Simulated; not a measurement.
**GeH₂+ (doublet): one geometry, many settings**

What do other methods and options give for GeH₂+ (doublet) at this geometry, and how long do they take?

Method: the settings change from run to run; program: unnamed code, Gaussian basis.

15 further runs of the same task are left out: 1 for a mislabelled method, 5 that didn't finish, 9 set aside as unsound or not needed.

## (1) The system

The geometry is a PBE0/def2-TZVP stationary point (not a proven minimum) of the parent state, kept for this charge and spin. No spin-orbit coupling is included. The filled d shell of Ge may be among the frozen orbitals whatever the setting's name suggests; the logs give the count.

3 atoms, charge 1, spin multiplicity 2.

Atoms are counted from 1 here; the program's logs count them from 0.

Bond lengths: Ge1–H2 1.594 Å, Ge1–H3 1.594 Å. Angles: H2–Ge1–H3 90.6°.

## (2) CCSD(T) on ROHF/STO-3G

File in.yaml:

```yaml
crystal:
  periodic: [false, false, false]
  atoms:
    - {symbol: Ge, position_ang: [0.000000, -0.030265, 0.000000]}
    - {symbol: H, position_ang: [0.000000, 1.090584, -1.133489]}
    - {symbol: H, position_ang: [0.000000, 1.090579, 1.133493]}
basis:
  gaussian: {orbitals: STO-3G, point_charges: [{charge: 1.00, position_ang: [4.914, 0.058, 0.260]}]}
total_charge: 1
magnetization: {spin_polarized: false, initial_magnetization: 1}
correlation: {method: ccsd_t, electrons: outside_noble_gas, diis_vectors: 4}
scf: {lower_state_search: off}
output: {forces: true}
```

The run is started by

```console
$ dft run in.yaml --threads 1 --pin off --events-out ev --progress --plain --max-ram 2393MiB
```

The program printed:

```text
Functional definition: HF
  name "HF"
  cite "Fock, Z. Phys. 61, 126 (1930) doi:10.1007/BF01340294"
  parent pbe
  exchange = exact_x
  correlation = 0
these checks for a lower state are left out or cut short: starts, cluster_reference, orbital_swaps, neighbouring_geometries, increment
201 factors; integrals over basis functions are off by at most 7.0e-6 eV
mean field evaluation 1: about -55850.6359 eV, gradient 7.1e0 eV
mean field evaluation 2: about -55850.6339 eV, gradient 7.1e0 eV
mean field evaluation 4: about -55851.1251 eV, gradient 5.6e-1 eV
mean field evaluation 8: about -55851.1283 eV, gradient 1.4e-6 eV
mean field -55851.12834191 eV, -2052.4911093109 hartree, gradient 4.2e-6 eV, S^2 0.750000; 0 other end points of the search recorded, 0 dependent functions left out
14 core orbitals not correlated: weight in the atoms' cores, before any rotation towards them, 0.981 or more for the frozen orbitals, at most 0.011 for the correlated occupied ones
reference -55851.12834191 eV, -2052.4911093109 hartree; 3, 2 occupied and 3, 4 virtual orbitals, 201 factors
second order -0.74416624 eV of doubles, -0.00850008 eV of singles
cycle   1  -1.03043891 eV  change   -2.8e-1 eV  update   5.1e-2
cycle   2  -1.21103714 eV  change   -1.8e-1 eV  update   2.3e-2
cycle   3  -1.21411470 eV  change   -3.1e-3 eV  update   4.7e-3
cycle   4  -1.21639645 eV  change   -2.3e-3 eV  update   1.4e-3
cycle   5  -1.21500301 eV  change    1.4e-3 eV  update   4.1e-4
cycle   6  -1.21551578 eV  change   -5.1e-4 eV  update   1.6e-4
cycle   7  -1.21556693 eV  change   -5.1e-5 eV  update   6.5e-5
cycle   8  -1.21550989 eV  change    5.7e-5 eV  update   3.6e-5
cycle   9  -1.21551419 eV  change   -4.3e-6 eV  update   1.3e-5
cycle  10  -1.21552241 eV  change   -8.2e-6 eV  update   7.5e-6
cycle  11  -1.21551964 eV  change    2.8e-6 eV  update   1.9e-6
cycle  12  -1.21551639 eV  change    3.3e-6 eV  update   8.9e-7
perturbative correction -0.01325317 eV, -0.0004870452 hartree
the calculation of the forces begins
Total energy: -55852.35711148 eV, -2052.5362657594 hartree
Atom 0 at     0.000000    -0.030265     0.000000 Å, force    -0.625291     3.421707    -0.033280 eV/Å
Atom 1 at     0.000000     1.090584    -1.133489 Å, force     0.002765    -1.717150     0.028141 eV/Å
Atom 2 at     0.000000     1.090579     1.133493 Å, force     0.012176    -1.718928    -0.029325 eV/Å
Dipole moment:    -0.066731    -0.082393    -0.002893 e Å
Checks for a lower state left out: starts, cluster_reference, orbital_swaps, neighbouring_geometries, increment
```

Wall time 0.21 s (1 thread of Arm Neoverse V2, shared host).

From the report: correlation -1.2288 eV; T1 0.014; largest double amplitude 0.09.

## (3) HF/cc-pVDZ

File in.yaml:

```yaml
crystal:
  periodic: [false, false, false]
  atoms:
    - {symbol: Ge, position_ang: [0.000000, -0.030265, 0.000000]}
    - {symbol: H, position_ang: [0.000000, 1.090584, -1.133489]}
    - {symbol: H, position_ang: [0.000000, 1.090579, 1.133493]}
basis:
  gaussian: {orbitals: cc-pVDZ}
total_charge: 1
magnetization: {spin_polarized: false, initial_magnetization: 1}
hamiltonian: {xc: hf}
accuracy: high
scf: {lower_state_search: full}
output: {orbitals: {seedname: orbitals}}
```

The command is unchanged.

The program printed:

```text
Functional definition: HF
  name "HF"
  cite "Fock, Z. Phys. 61, 126 (1930) doi:10.1007/BF01340294"
  parent pbe
  exchange = exact_x
  correlation = 0
730 factors; integrals over basis functions are off by at most 4.4e-9 eV
mean field evaluation 1: about -56493.8467 eV, gradient 7.6e0 eV
mean field evaluation 2: about -56493.8516 eV, gradient 7.6e0 eV
mean field evaluation 4: about -56494.3401 eV, gradient 7.8e-1 eV
mean field evaluation 8: about -56494.3498 eV, gradient 5.2e-5 eV
mean field evaluation 16: about -56474.2431 eV, gradient 2.5e1 eV
mean field evaluation 32: about -56494.2600 eV, gradient 2.7e0 eV
mean field -56494.34983011 eV, -2076.1290630108 hartree, gradient 1.3e-8 eV, S^2 0.750000; 3 other end points of the search recorded, 0 dependent functions left out
reference -56494.34983011 eV, -2076.1290630108 hartree; 17, 16 occupied and 20, 21 virtual orbitals, 730 factors
Total energy: -56494.34983011 eV, -2076.1290630108 hartree
```

It took 0.72 s on 1 thread of Arm Neoverse V2, shared host.

## (4) CCSD(T) on ROHF/cc-pVDZ

Changes to in.yaml since step 3:

```diff
@@ -10,5 +10,2 @@
 magnetization: {spin_polarized: false, initial_magnetization: 1}
-hamiltonian: {xc: hf}
-accuracy: high
-scf: {lower_state_search: full}
-output: {orbitals: {seedname: orbitals}}
+correlation: {method: ccsd_t, electrons: outside_noble_gas, diis_vectors: 1}
```

Same command.

The program printed:

```text
Functional definition: HF
  name "HF"
  cite "Fock, Z. Phys. 61, 126 (1930) doi:10.1007/BF01340294"
  parent pbe
  exchange = exact_x
  correlation = 0
415 factors; integrals over basis functions are off by at most 1.1e-3 eV
mean field evaluation 1: about -56493.8508 eV, gradient 7.6e0 eV
mean field evaluation 2: about -56493.8518 eV, gradient 7.6e0 eV
mean field evaluation 4: about -56494.3394 eV, gradient 7.8e-1 eV
mean field evaluation 8: about -56494.3498 eV, gradient 5.1e-5 eV
mean field evaluation 16: about -56494.3485 eV, gradient 2.3e-1 eV
mean field evaluation 32: about -56491.0090 eV, gradient 4.4e-1 eV
mean field evaluation 64: about -56491.7237 eV, gradient 2.8e-4 eV
mean field -56494.34978099 eV, -2076.1290612058 hartree, gradient 6.2e-7 eV, S^2 0.750000; 2 other end points of the search recorded, 0 dependent functions left out
determinant -56494.34978099 eV, -2076.1290612058 hartree, with singles and doubles -56496.66800845 eV, -2076.2142544934 hartree
determinant -56491.72365382 eV, -2076.0325528124 hartree, with singles and doubles -56494.49852108 eV, -2076.1345273032 hartree
determinant -56491.00035509 eV, -2076.0059720741 hartree, with singles and doubles -56493.84645262 eV, -2076.1105642293 hartree
14 core orbitals not correlated: weight in the atoms' cores, before any rotation towards them, 1.000 or more for the frozen orbitals, at most 0.000 for the correlated occupied ones
reference -56494.34978099 eV, -2076.1290612058 hartree; 3, 2 occupied and 20, 21 virtual orbitals, 415 factors
second order -1.69199060 eV of doubles, -0.03644113 eV of singles
cycle   1  -2.31836639 eV  change   -1.4e-4 eV  update   2.9e-4
cycle   2  -2.31848759 eV  change   -1.2e-4 eV  update   1.8e-4
cycle   3  -2.31849220 eV  change   -4.6e-6 eV  update   6.0e-5
cycle   4  -2.31848772 eV  change    4.5e-6 eV  update   2.7e-5
cycle   5  -2.31849617 eV  change   -8.4e-6 eV  update   1.1e-5
cycle   6  -2.31850325 eV  change   -7.1e-6 eV  update   4.5e-6
cycle   7  -2.31850732 eV  change   -4.1e-6 eV  update   2.4e-6
perturbative correction -0.04463624 eV, -0.0016403515 hartree
Total energy: -56496.71292455 eV, -2076.2159051297 hartree
```

Wall time 0.75 s (1 thread of Arm Neoverse V2, shared host).

From the report: correlation -2.3631 eV; T1 0.025; largest double amplitude 0.06.

## (5) CCSD on UHF/cc-pVDZ

Changes to in.yaml since step 4:

```diff
@@ -9,3 +9,3 @@
 total_charge: 1
-magnetization: {spin_polarized: false, initial_magnetization: 1}
-correlation: {method: ccsd_t, electrons: outside_noble_gas, diis_vectors: 1}
+magnetization: {spin_polarized: true, initial_magnetization: 1}
+correlation: {method: ccsd, electrons: all}
```

The command is unchanged.

The program printed:

```text
Functional definition: HF
  name "HF"
  cite "Fock, Z. Phys. 61, 126 (1930) doi:10.1007/BF01340294"
  parent pbe
  exchange = exact_x
  correlation = 0
415 factors; integrals over basis functions are off by at most 1.1e-3 eV
mean field evaluation 1: about -56493.8592 eV, gradient 6.8e0 eV
mean field evaluation 2: about -56493.8602 eV, gradient 6.8e0 eV
mean field evaluation 4: about -56494.4229 eV, gradient 6.9e-1 eV
mean field evaluation 8: about -56494.4321 eV, gradient 2.9e-6 eV
mean field evaluation 16: about -56491.8617 eV, gradient 2.8e0 eV
mean field evaluation 32: about -56491.2357 eV, gradient 4.1e-2 eV
mean field evaluation 64: about -56491.2358 eV, gradient 9.6e-4 eV
mean field -56494.43207114 eV, -2076.1320853128 hartree, gradient 7.6e-6 eV, S^2 0.764633; 2 other end points of the search recorded, 0 dependent functions left out
determinant -56494.43207114 eV, -2076.1320853128 hartree, with singles and doubles -56497.34448833 eV, -2076.2391146707 hartree
determinant -56492.04346088 eV, -2076.0443055050 hartree, with singles and doubles -56495.18758831 eV, -2076.1598500570 hartree
determinant -56491.23577282 eV, -2076.0146235162 hartree, with singles and doubles -56494.51812153 eV, -2076.1352476064 hartree
reference -56494.43207114 eV, -2076.1320853128 hartree; 17, 16 occupied and 20, 21 virtual orbitals, 415 factors
second order -2.33743138 eV of doubles, -0.00000000 eV of singles
cycle   1  -2.91237457 eV  change    4.3e-5 eV  update   4.3e-4
cycle   2  -2.91241108 eV  change   -3.7e-5 eV  update   2.8e-4
cycle   3  -2.91243694 eV  change   -2.6e-5 eV  update   7.7e-5
cycle   4  -2.91244895 eV  change   -1.2e-5 eV  update   3.4e-5
cycle   5  -2.91248025 eV  change   -3.1e-5 eV  update   8.4e-6
cycle   6  -2.91248982 eV  change   -9.6e-6 eV  update   1.9e-6
Total energy: -56497.34456096 eV, -2076.2391173396 hartree
```

Run time: 2.5 s. Hardware: 1 thread of Arm Neoverse V2, shared host.

From the report: ⟨S²⟩ of the determinant 0.765 (pure doublet: 0.75); correlation -2.9125 eV; T1 0.007; largest double amplitude 0.06.

## (6) BCCD(T) on ROHF/cc-pVTZ

File in.yaml:

```yaml
crystal:
  periodic: [false, false, false]
  atoms:
    - {symbol: Ge, position_ang: [0.000000, -0.030265, 0.000000]}
    - {symbol: H, position_ang: [0.000000, 1.090584, -1.133489]}
    - {symbol: H, position_ang: [0.000000, 1.090579, 1.133493]}
basis:
  gaussian: {orbitals: cc-pVTZ}
total_charge: 1
magnetization: {spin_polarized: false, initial_magnetization: 1}
correlation: {method: bccd_t, electrons: outside_noble_gas}
accuracy: high
output: {forces: true}
```

Same command.

The program printed:

```text
Functional definition: HF
  name "HF"
  cite "Fock, Z. Phys. 61, 126 (1930) doi:10.1007/BF01340294"
  parent pbe
  exchange = exact_x
  correlation = 0
1042 factors; integrals over basis functions are off by at most 4.4e-9 eV
mean field evaluation 1: about -56495.7527 eV, gradient 9.2e0 eV
mean field evaluation 2: about -56495.7537 eV, gradient 9.2e0 eV
mean field evaluation 4: about -56496.3177 eV, gradient 9.4e-1 eV
mean field evaluation 8: about -56496.3309 eV, gradient 2.2e-3 eV
mean field evaluation 16: about -56496.3292 eV, gradient 2.8e-1 eV
mean field evaluation 32: about -56492.9915 eV, gradient 7.5e-2 eV
mean field -56496.33093007 eV, -2076.2018670915 hartree, gradient 5.0e-8 eV, S^2 0.750000; 2 other end points of the search recorded, 0 dependent functions left out
mean field evaluation 64: about -56496.4200 eV, gradient 2.1e-1 eV
determinant -56496.33093007 eV, -2076.2018670915 hartree, with singles and doubles -56499.07680496 eV, -2076.3027761324 hartree
determinant -56493.69491146 eV, -2076.1049951944 hartree, with singles and doubles -56496.89392798 eV, -2076.2225568833 hartree
determinant -56492.99158129 eV, -2076.0791482874 hartree, with singles and doubles -56496.26792953 eV, -2076.1995518644 hartree
14 core orbitals not correlated: weight in the atoms' cores, before any rotation towards them, 1.000 or more for the frozen orbitals, at most 0.000 for the correlated occupied ones
reference -56496.33093007 eV, -2076.2018670915 hartree; 3, 2 occupied and 54, 55 virtual orbitals, 1042 factors
second order -2.06688629 eV of doubles, -0.03785185 eV of singles
cycle   1  -2.66282997 eV  change   -1.8e-1 eV  update   1.7e-2
cycle   2  -2.66777831 eV  change   -4.9e-3 eV  update   5.0e-3
cycle   3  -2.66868711 eV  change   -9.1e-4 eV  update   2.2e-3
cycle   4  -2.66922127 eV  change   -5.3e-4 eV  update   9.6e-4
cycle   5  -2.66920237 eV  change    1.9e-5 eV  update   3.8e-4
cycle   6  -2.66917758 eV  change    2.5e-5 eV  update   1.1e-4
cycle   7  -2.66919312 eV  change   -1.6e-5 eV  update   2.7e-5
cycle   8  -2.66919527 eV  change   -2.1e-6 eV  update   8.5e-6
cycle   9  -2.66919509 eV  change    1.8e-7 eV  update   3.4e-6
cycle  10  -2.66919611 eV  change   -1.0e-6 eV  update   1.4e-6
cycle  11  -2.66919642 eV  change   -3.1e-7 eV  update   4.9e-7
cycle  12  -2.66919658 eV  change   -1.6e-7 eV  update   1.6e-7
cycle  13  -2.66919655 eV  change    2.6e-8 eV  update   5.7e-8
cycle  14  -2.66919655 eV  change   4.7e-10 eV  update   2.8e-8
cycle  15  -2.66919654 eV  change    9.0e-9 eV  update   1.7e-8
cycle  16  -2.66919639 eV  change    1.5e-7 eV  update   8.1e-8
cycle  17  -2.66919632 eV  change    6.3e-8 eV  update   3.4e-8
cycle  18  -2.66919631 eV  change    1.0e-8 eV  update   1.1e-8
cycle  19  -2.66919631 eV  change  -5.8e-10 eV  update   3.9e-9
cycle  20  -2.66919631 eV  change  -1.1e-10 eV  update   1.1e-9
cycle  21  -2.66919631 eV  change  -2.3e-11 eV  update  3.9e-10
perturbative correction -0.06107932 eV, -0.0022446235 hartree
the calculation of the forces begins
Total energy: -56499.06120570 eV, -2076.3022028702 hartree
Atom 0 at     0.000000    -0.030265     0.000000 Å, force    -0.000000     2.027153     0.000004 eV/Å
Atom 1 at     0.000000     1.090584    -1.133489 Å, force     0.000000    -1.013575    -0.587553 eV/Å
Atom 2 at     0.000000     1.090579     1.133493 Å, force     0.000000    -1.013578     0.587549 eV/Å
Dipole moment:     0.000000    -0.026258    -0.000000 e Å
```

It took 17 s on 1 thread of Arm Neoverse V2, shared host; peak memory 0.61 GiB.

From the report: correlation -2.7303 eV; largest double amplitude 0.05.

## (7) BCCD(T) on ROHF/aug-cc-pVDZ

Changes to in.yaml since step 6:

```diff
@@ -7,6 +7,6 @@
 basis:
-  gaussian: {orbitals: cc-pVTZ}
+  gaussian: {orbitals: aug-cc-pVDZ}
 total_charge: 1
 magnetization: {spin_polarized: false, initial_magnetization: 1}
-correlation: {method: bccd_t, electrons: outside_noble_gas}
+correlation: {method: bccd_t, electrons: valence}
 accuracy: high
```

The command is unchanged.

The program printed:

```text
Functional definition: HF
  name "HF"
  cite "Fock, Z. Phys. 61, 126 (1930) doi:10.1007/BF01340294"
  parent pbe
  exchange = exact_x
  correlation = 0
1027 factors; integrals over basis functions are off by at most 4.4e-9 eV
mean field evaluation 1: about -56493.8283 eV, gradient 8.0e0 eV
mean field evaluation 2: about -56493.8317 eV, gradient 8.0e0 eV
mean field evaluation 4: about -56494.3809 eV, gradient 8.6e-1 eV
mean field evaluation 8: about -56494.3929 eV, gradient 7.2e-5 eV
mean field evaluation 16: about -56494.3776 eV, gradient 8.5e-1 eV
mean field evaluation 32: about -56491.0344 eV, gradient 4.4e-2 eV
mean field -56494.39294409 eV, -2076.1306474203 hartree, gradient 1.4e-8 eV, S^2 0.750000; 2 other end points of the search recorded, 0 dependent functions left out
mean field evaluation 64: about -56494.4778 eV, gradient 3.6e-3 eV
determinant -56494.39294409 eV, -2076.1306474203 hartree, with singles and doubles -56497.29488341 eV, -2076.2372917236 hartree
determinant -56491.76887087 eV, -2076.0342145084 hartree, with singles and doubles -56495.13977250 eV, -2076.1580928584 hartree
determinant -56491.03446722 eV, -2076.0072256718 hartree, with singles and doubles -56494.46516715 eV, -2076.1333015691 hartree
9 core orbitals not correlated: weight in the atoms' cores, before any rotation towards them, 1.000 or more for the frozen orbitals, at most 0.000 for the correlated occupied ones
reference -56494.39294409 eV, -2076.1306474203 hartree; 8, 7 occupied and 37, 38 virtual orbitals, 1027 factors
second order -2.25400477 eV of doubles, -0.04154914 eV of singles
cycle   1  -2.89197363 eV  change   -6.3e-2 eV  update   1.4e-2
cycle   2  -2.89463919 eV  change   -2.7e-3 eV  update   4.7e-3
cycle   3  -2.89554686 eV  change   -9.1e-4 eV  update   1.8e-3
cycle   4  -2.89619431 eV  change   -6.5e-4 eV  update   7.7e-4
cycle   5  -2.89610258 eV  change    9.2e-5 eV  update   3.2e-4
cycle   6  -2.89612445 eV  change   -2.2e-5 eV  update   8.5e-5
cycle   7  -2.89611697 eV  change    7.5e-6 eV  update   2.5e-5
cycle   8  -2.89611763 eV  change   -6.6e-7 eV  update   7.2e-6
cycle   9  -2.89611772 eV  change   -9.0e-8 eV  update   2.6e-6
cycle  10  -2.89611822 eV  change   -5.0e-7 eV  update   1.1e-6
cycle  11  -2.89611857 eV  change   -3.5e-7 eV  update   4.9e-7
cycle  12  -2.89611865 eV  change   -7.9e-8 eV  update   1.8e-7
cycle  13  -2.89611868 eV  change   -2.9e-8 eV  update   6.8e-8
cycle  14  -2.89611871 eV  change   -2.6e-8 eV  update   2.7e-8
cycle  15  -2.89611868 eV  change    2.6e-8 eV  update   4.8e-8
cycle  16  -2.89611868 eV  change   -3.5e-9 eV  update   1.6e-8
cycle  17  -2.89611868 eV  change  -7.1e-10 eV  update   4.4e-9
cycle  18  -2.89611868 eV  change  -1.5e-10 eV  update   1.6e-9
perturbative correction -0.07916853 eV, -0.0029093898 hartree
the calculation of the forces begins
Total energy: -56497.36823130 eV, -2076.2399872087 hartree
Atom 0 at     0.000000    -0.030265     0.000000 Å, force     0.000000     2.052232     0.000004 eV/Å
Atom 1 at     0.000000     1.090584    -1.133489 Å, force    -0.000000    -1.026115    -0.585842 eV/Å
Atom 2 at     0.000000     1.090579     1.133493 Å, force    -0.000000    -1.026117     0.585838 eV/Å
Dipole moment:    -0.000000    -0.024209    -0.000000 e Å
```

Run time: 20 s. Hardware: 1 thread of Arm Neoverse V2, shared host; peak memory 0.44 GiB.

From the report: correlation -2.9753 eV; largest double amplitude 0.05.

## (8) The runs in one table

Where basis and cores are those of an earlier FCI/cc-pVDZ run (-56496.7290 eV), and the state is the same kind, the miss against it is given.

| level | correlated | functions | energy (eV) | from FCI (meV) | time |
| --- | --- | --- | --- | --- | --- |
| CCSD(T) on ROHF/STO-3G (beside a point charge) | outside noble gas | 20 | -55852.3571 |  | 0.21 s |
| HF/cc-pVDZ |  | 37 | -56494.3498 | 2379.1 | 0.72 s |
| CCSD(T) on ROHF/cc-pVDZ | outside noble gas | 37 | -56496.7129 | 16.0 | 0.75 s |
| CCSD on UHF/cc-pVDZ | all | 37 | -56497.3446 |  | 2.5 s |
| BCCD(T) on ROHF/cc-pVTZ | outside noble gas | 71 | -56499.0612 |  | 17 s |
| BCCD(T) on ROHF/aug-cc-pVDZ | valence | 54 | -56497.3682 |  | 20 s |

## (9) Outcome

| quantity | value |
| --- | --- |
| runs | 6 |
| quickest | CCSD(T) on ROHF/STO-3G (beside a point charge), 0.21 s |
| slowest | BCCD(T) on ROHF/aug-cc-pVDZ, 20 s |

**Reading.** Total energies in different bases, with other cores or another treatment of relativity can't be set against each other. BCCD(T) on ROHF/aug-cc-pVDZ took 93 times as long as CCSD(T) on ROHF/STO-3G (beside a point charge); the jobs differ in more than the method. Hartree-Fock, CASSCF and CASCI lack dynamic correlation by design.
